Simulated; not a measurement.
# BaTe: a listed cell, distorted in several ways, part 2 of 2

A set of self-consistent runs on BaTe under moves of single atoms, random distortions, swapped elements, distortions that keep the symmetry, other functionals, to map its energy surface near the listed cell.

DFT PBEsol, scalar-relativistic, plane waves, PAW.

## Step 6: A change within the space group

The change: strain xx, yy, zz, yz, xz, xy = +4.0, +4.0, +4.0, +0.0, +0.0, +0.0 %.

Input file input.yaml:

```yaml
crystal:
  lattice:
    - [0.0, 3.5480368, 3.5480368]
    - [3.5480368, 0.0, 3.5480368]
    - [3.5480368, 3.5480368, 0.0]
  atoms:
    - { symbol: Ba, position: [0.0, 0.0, 0.0] }
    - { symbol: Te, position: [0.5, 0.5, 0.5] }
basis:
  ecutwfc: 420
kpoints:
  mp_grid: { grid: [8, 8, 8] }
hamiltonian:
  xc: pbesol
scf:
  occupations: { method: gaussian, width: 0.02 }
output:
  forces: true
  stress: true
  eigenvalues: true
```

On the command line:

```bash
$ dft run input.yaml --threads 1 --pin off --max-ram 1331MiB --backend cpu --events-out ev --progress --plain --runs-dir out
```

Log (excerpt; [...] marks lines left out):

```text
Warning: RAYON_NUM_THREADS=1 ignored (pool sized by the plan → 1); use --threads N
[...]
Pseudopotentials: kind: paw
Pseudopotential: Ba, paw, valence charge 10, recommended cutoff 420 eV (normal), Ba.paw
Pseudopotential: Te, paw, valence charge 16, recommended cutoff 420 eV (normal), Te.paw
Functional definition: PBEsol
[...]
Crystal: 2 atoms, lattice volume = 89.329 Å³
Basis set: ecut = 420 eV, 1807 PW (Γ), exchange–correlation on 72×72×72 points (8 copies of the dense FFT grid, shifted against one another)
Bands: 17, of which v1, the nominal top of the filled ones, is band 13 counted from 1 (12 counted from 0)
Symmetry: 48 space group operations
Space group: Fm-3m (ITA 225), of the structure as read, at distance tolerance 4.5e-5 Å
k-points: 29 of 512
[...]
SCF iter   1: F=—  HF=-12767.677293 eV  |F-HF|=—  |Δ(HF+E_count)|=         —  Δρ=1.97e-3  dr2=7.28e-3  ethr=1.77e-3  ⟨swp⟩=9.9  Hψ=3288  notcnv=0
[...]
SCF iter   6: F=-12767.674757 eV  HF=-12767.674757 eV  |F-HF|=5.57e-10  |Δ(HF+E_count)|=   1.07e-8  Δρ=7.45e-7  dr2=8.69e-10  ethr=4.03e-11  ⟨swp⟩=3.0  Hψ=1973  notcnv=0
[...]
SCF converged after 6 iterations
Free energy (F): -12767.674757 eV
[...]
E sigma→0 (E₀):  -12767.674757 eV
Fermi energy:    6.649325 eV
[...]
--- Forces (eV/Å), atoms counted from 1 ---
  atom   1  Ba    -0.00000000     0.00000000    -0.00000000
  atom   2  Te     0.00000000     0.00000000     0.00000000
[...]
--- Stress (GPa, compression-positive) ---
       -1.832458      -0.000000       0.000000
       -0.000000      -1.832458       0.000000
       -0.000000      -0.000000      -1.832458
  P = ⅓ Tr σ = -1.8325 GPa (-18.325 kbar)
--- Band table (eV; the first three rows and the last of 29) ---
  k-point 0: bands = ["-28.9951", "-28.9951", "-28.9870", "-28.9870", "-28.9870", "-21.1428", "-6.2680", "-6.2680", "-6.2680", "-3.5967", "5.8516", "5.8516", "5.8516", "8.5144", "8.8206", "8.8206", "8.8206"]
[...]
```

Run time: 3.6 s. Hardware: 1 thread of an Arm CPU, shared host; peak memory 0.36 GiB.

## Step 7: Substitution of an element, cell strained: Ba → Mg, first probe

Against the listed cell: Mg takes all sites of Ba, and lengths are scaled by 0.874 as a first guess of the size; strain xx, yy, zz, yz, xz, xy = -3.2, -3.2, -3.2, +0.0, +0.0, +0.0 %.

Input file input.yaml:

```yaml
crystal:
  lattice:
    - [0.0, 2.8853109508, 2.8853109508]
    - [2.8853109508, 0.0, 2.8853109508]
    - [2.8853109508, 2.8853109508, 0.0]
  atoms:
    - { symbol: Mg, position: [0.0, 0.0, 0.0] }
    - { symbol: Te, position: [0.5, 0.5, 0.5] }
basis:
  ecutwfc: 420
kpoints:
  mp_grid: { grid: [6, 6, 6] }
hamiltonian:
  xc: pbesol
scf:
  occupations: { method: gaussian, width: 0.1 }
output:
  forces: true
  stress: true
  eigenvalues: true
```

On the command line:

```bash
$ dft run input.yaml --threads 1 --pin off --max-ram 1331MiB --backend cpu --events-out ev --progress --plain --runs-dir out
```

Log (excerpt; [...] marks lines left out):

```text
[...]
SCF converged after 7 iterations
Free energy (F): -8815.170535 eV
[...]
E sigma→0 (E₀):  -8815.170532 eV
Entropy (-TS):   -0.000005 eV (-0.003 meV/atom)
Fermi energy:    9.044279 eV
[...]
--- Forces (eV/Å), atoms counted from 1 ---
  atom   1  Mg    -0.00000000     0.00000000     0.00000000
  atom   2  Te     0.00000000    -0.00000000    -0.00000000
[...]
--- Stress (GPa, compression-positive) ---
        4.073365       0.000000      -0.000000
       -0.000000       4.073365      -0.000000
       -0.000000       0.000000       4.073365
  P = ⅓ Tr σ = 4.0734 GPa (40.734 kbar)
--- Band table (eV; the first three rows and the last of 16) ---
  k-point 0: bands = ["-66.8238", "-33.7649", "-33.7649", "-33.7649", "-27.0065", "-27.0065", "-26.9911", "-26.9911", "-26.9911", "-3.1936", "8.8064", "8.8064", "8.8064", "11.5239", "14.7131", "14.7131", "14.7131"]
[...]
```

Wall time 1.3 s (1 thread of an Arm CPU, shared host); peak memory 0.28 GiB.

## Step 8: Substitution of an element, cell strained: Ba → Mg

input.yaml: that of step 7 with these lines changed.

```diff
@@ -11,3 +11,3 @@
 kpoints:
-  mp_grid: { grid: [6, 6, 6] }
+  mp_grid: { grid: [10, 10, 10] }
 hamiltonian:
@@ -15,3 +15,3 @@
 scf:
-  occupations: { method: gaussian, width: 0.1 }
+  occupations: { method: gaussian, width: 0.02 }
 output:
```

On the command line:

```bash
$ dft run input.yaml --threads 1 --pin off --max-ram 1331MiB --backend cpu --events-out ev --progress --plain --runs-dir out
```

Log (excerpt; [...] marks lines left out):

```text
Warning: RAYON_NUM_THREADS=1 ignored (pool sized by the plan → 1); use --threads N
[...]
[... 1 set-up line as earlier in the session ...]
Pseudopotential: Mg, paw, valence charge 10, recommended cutoff 420 eV (normal), Mg.paw
[... 2 set-up lines as earlier in the session ...]
[...]
Crystal: 2 atoms, lattice volume = 48.041 Å³
Basis set: ecut = 420 eV, 941 PW (Γ), exchange–correlation on 60×60×60 points (8 copies of the dense FFT grid, shifted against one another)
Bands: 17, of which v1, the nominal top of the filled ones, is band 13 counted from 1 (12 counted from 0)
[... 1 set-up line as earlier in the session ...]
Space group: Fm-3m (ITA 225), of the structure as read, at distance tolerance 3.6e-5 Å
k-points: 47 of 1000
[...]
SCF iter   1: F=—  HF=-8815.184840 eV  |F-HF|=—  |Δ(HF+E_count)|=         —  Δρ=2.70e-3  dr2=3.96e-3  ethr=1.77e-3  ⟨swp⟩=6.0  Hψ=4241  notcnv=0
[...]
SCF iter   6: F=-8815.182152 eV  HF=-8815.182152 eV  |F-HF|=8.24e-8  |Δ(HF+E_count)|=   4.51e-7  Δρ=1.21e-5  dr2=5.42e-8  ethr=3.85e-10  ⟨swp⟩=6.0  Hψ=3834  notcnv=0
[...]
SCF converged after 6 iterations
Free energy (F): -8815.182152 eV
[...]
E sigma→0 (E₀):  -8815.182152 eV
Fermi energy:    9.041656 eV
[...]
--- Forces (eV/Å), atoms counted from 1 ---
  atom   1  Mg    -0.00000000     0.00000000     0.00000000
  atom   2  Te     0.00000000    -0.00000000     0.00000000
[...]
--- Stress (GPa, compression-positive) ---
        4.000201       0.000000       0.000000
        0.000000       4.000201      -0.000000
        0.000000      -0.000000       4.000201
  P = ⅓ Tr σ = 4.0002 GPa (40.002 kbar)
--- Band table (eV; the first three rows and the last of 47) ---
  k-point 0: bands = ["-66.8130", "-33.7542", "-33.7542", "-33.7542", "-27.0201", "-27.0201", "-27.0046", "-27.0046", "-27.0046", "-3.1996", "8.8007", "8.8007", "8.8007", "11.5210", "14.7117", "14.7117", "14.7117"]
[...]
```

Run time: 2.6 s. Hardware: 1 thread of an Arm CPU, shared host; peak memory 0.32 GiB.

## Step 9: A distortion that keeps the symmetry

Against the listed cell: strain xx, yy, zz, yz, xz, xy = -0.3, -0.3, -0.3, +0.0, +0.0, +0.0 %.

Input file input.yaml:

```yaml
crystal:
  lattice:
    - [0.0, 3.399088, 3.399088]
    - [3.399088, 0.0, 3.399088]
    - [3.399088, 3.399088, 0.0]
  atoms:
    - { symbol: Ba, position: [0.0, 0.0, 0.0] }
    - { symbol: Te, position: [0.5, 0.5, 0.5] }
basis:
  ecutwfc: 420
kpoints:
  mp_grid: { grid: [8, 8, 8] }
hamiltonian:
  xc: pbesol
scf:
  occupations: { method: gaussian, width: 0.02 }
output:
  forces: true
  stress: true
  eigenvalues: true
  populations: true
```

On the command line:

```bash
$ dft run input.yaml --threads 1 --pin off --max-ram 1331MiB --backend cpu --events-out ev --progress --plain --runs-dir out
```

Log (excerpt; [...] marks lines left out):

```text
Warning: RAYON_NUM_THREADS=1 ignored (pool sized by the plan → 1); use --threads N
[...]
[... 4 set-up lines as earlier in the session ...]
[...]
Crystal: 2 atoms, lattice volume = 78.545 Å³
Basis set: ecut = 420 eV, 1471 PW (Γ), exchange–correlation on 72×72×72 points (8 copies of the dense FFT grid, shifted against one another)
Bands: 17, of which v1, the nominal top of the filled ones, is band 13 counted from 1 (12 counted from 0)
[... 1 set-up line as earlier in the session ...]
Space group: Fm-3m (ITA 225), of the structure as read, at distance tolerance 4.3e-5 Å
k-points: 29 of 512
[...]
SCF iter   1: F=—  HF=-12767.677832 eV  |F-HF|=—  |Δ(HF+E_count)|=         —  Δρ=2.17e-3  dr2=7.68e-3  ethr=1.77e-3  ⟨swp⟩=10.0  Hψ=3308  notcnv=0
[...]
SCF converged after 6 iterations
Free energy (F): -12767.674978 eV
[...]
E sigma→0 (E₀):  -12767.674978 eV
Fermi energy:    7.867979 eV
[...]
--- Forces (eV/Å), atoms counted from 1 ---
  atom   1  Ba    -0.00000000     0.00000000    -0.00000000
  atom   2  Te     0.00000000    -0.00000000    -0.00000000
[...]
--- Stress (GPa, compression-positive) ---
        2.304646       0.000000       0.000000
        0.000000       2.304646       0.000000
       -0.000000       0.000000       2.304646
  P = ⅓ Tr σ = 2.3046 GPa (23.046 kbar)
--- Band table (eV; the first three rows and the last of 29) ---
  k-point 0: bands = ["-27.7254", "-27.7254", "-27.7134", "-27.7134", "-27.7134", "-19.4335", "-4.5971", "-4.5971", "-4.5971", "-2.5124", "7.2102", "7.2102", "7.2102", "10.1051", "10.1051", "10.1051", "10.4039"]
[...]
--- Löwdin populations: 2 sites ---
  site symbol       q [e]
     0     Ba      8.4505
     1     Te     17.2439
  spilling = 0.011755 (of n_electrons = 26.000000)
```

Wall time 4 s (1 thread of an Arm CPU, shared host); peak memory 0.35 GiB.

Site by site:

```tsv
atom	Löwdin electrons
Ba1	8.45
Te2	17.24
```

The Löwdin counts miss 0.31 of the 26 electrons, which the atomic orbitals do not span, so they are no charges.

## Step 10: Summary of results

The summary covers parts 1 to 2.

| step | case | energy (meV/atom) | pressure (GPa) | largest force (eV/Å) | gap on the mesh (eV) |
| --- | --- | --- | --- | --- | --- |
| 2 | a change within the space group | +0.0 | -2.1 | 0.00 | 1.62 |
| 3 | functional and cell changed: r2SCAN | n/a | 8.2 | 0.00 | 1.58 |
| 4 | a single atom displaced | -6.5 | 2.0 | 0.25 | 1.35 |
| 5 | random moves and strain, cell strained | +122.8 | 1.5 | 1.19 | 2.14 |
| 6 | a change within the space group | -7.1 | -1.8 | 0.00 | 1.60 |
| 8 | substitution of an element, cell strained: Ba → Mg | n/a | 4.0 | 0.00 | 0.48 |
| 9 | a distortion that keeps the symmetry | -7.2 | 2.3 | 0.00 | 1.32 |

Energies are counted from step 2, with the smearing taken to zero. Other atoms or functionals have another zero of energy (n/a). 

What this shows: Among the distorted cells of the listed formula and level the largest force, 1.19 eV/Å, comes in step 5, shared by 2 atoms. The pressure is 2.3 GPa in the smallest cell and -2.1 GPa in the largest; between them shape and moved atoms count too. Among the distorted cells of the listed formula and level the gap runs from 1.32 eV to 2.14 eV. These runs have no spin-orbit coupling; with Te it would split and shift bands.

These are semilocal Kohn-Sham gaps, which aren't the measured quantity. Such gaps usually fall short of the measured ones; spin-orbit coupling, left out here, narrows gaps with Te, so the two errors partly cancel.
